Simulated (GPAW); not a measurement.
Runs of GPAW 26.7.0 on NiAu3. Symmetry: Pm-3m, No. 221, cubic system. Conventional cell: a = 4.028 Å, b = 4.028 Å, c = 4.028 Å, α = 90.00°, β = 90.00°, γ = 90.00°. Around Au (site symmetry 4/mmm) lie 8 Au at 2.85 Å and 4 Ni at 2.85 Å. Ni (site symmetry m-3m) is surrounded by 12 Au at 2.85 Å. The cell comes from a database or a generator and needn't be the stable form of this composition.

```tsv
task	level	potentials or basis	cell	k mesh	optimizer	fmax	max steps	convergence	band path	gap on the mesh (eV)	pressure (GPa)	moment (μB)	relaxed volume (Å³/atom)
relaxation of cell and atoms	PBEsol+D3(BJ)+ATM	PAW data sets generated in the run's folder for this functional, pw	relaxed	5 × 5 × 5	BFGS	0.02 eV/Å	60	density=1e-05 forces=0.0001	-	none	-0.1	0.00	15.33
relaxation of cell and atoms	PBEsol	PAW data sets generated in the run's folder for this functional, pw	relaxed	5 × 5 × 5	BFGS	0.02 eV/Å	60	density=1e-05 forces=0.0001	-	none	0.0	0.00	(a)
band structure	PBEsol	PAW data sets generated in the run's folder for this functional, pw	as given	5 × 5 × 5	-	-	-	-	GXMGRX,MR	-	(c)	0.00	-
relaxation of cell and atoms	PBEsol+D3	PAW data sets generated in the run's folder for this functional, pw	relaxed	5 × 5 × 5	BFGS	0.02 eV/Å	60	density=1e-05 forces=0.0001	-	none	0.0	0.00	15.30
relaxation of cell and atoms	PBEsol+D3(BJ)	PAW data sets generated in the run's folder for this functional, pw	relaxed	5 × 5 × 5	BFGS	0.02 eV/Å	60	density=1e-05 forces=0.0001	-	none	-0.1	0.00	(b)
single point	PBEsol	PAW data sets generated in the run's folder for this functional, pw	as given	7 × 7 × 7	-	-	-	-	-	none	-6.8	0.00	-
relaxation of cell and atoms	PBEsol+D4	PAW data sets generated in the run's folder for this functional, pw	relaxed	5 × 5 × 5	BFGS	0.02 eV/Å	60	density=1e-05 forces=0.0001	-	none	-0.1	0.00	15.42
band structure	LDA	the program's PAW data sets (release 1.2.1) made for this functional, pw	as given	5 × 5 × 5	-	-	-	-	GXMGRX,MR	-	-11.5	0.00	-
```

Alike in all rows: spin collinear, ferromagnetic start; cutoff (eV) 600; smearing fermi-dirac 0.05 eV.

Task: Estimate the missing entries.

Result: (a) 15.64; (b) 15.21; (c) -7.1.

Caveats: with this Au data set, volumes or pressures lay over 1.5 % or 2 GPa off other programs in two to four cells of ten; the stock nickel data set gives pressures a few GPa off other programs; each step starts from the last one's moments, so a moment once lost doesn't come back (some runs); the real-space grid changes only in steps as the cell moves (some runs); pairwise dispersion overbinds metals, which lowers pressure and volume (some runs); spin-orbit coupling is left out, which moves the levels of the heavy elements (some runs).

A k mesh can miss the band edges, and the runs leave out spin-orbit coupling on Au.

A gap of «none» marks a metal or a gap under the smearing width.

Run times: 8 timed runs behind this (inputs of 4 atoms) needed 2.5 to 5.4 min of wall time each (median 3 min), on one thread of Arm Neoverse V1 or Arm Neoverse V2. Of these: PBEsol single point, 2.5 min; PBEsol cell relaxation, 2.9 min; PBEsol+D3 cell relaxation, 3 min; PBEsol+D4 cell relaxation, 3.1 min; LDA band structure, 5.2 min; PBEsol band structure, 5.4 min. The times give a sense of scale, and aren't a controlled comparison. The hosts were shared with other jobs, which can slow a run.
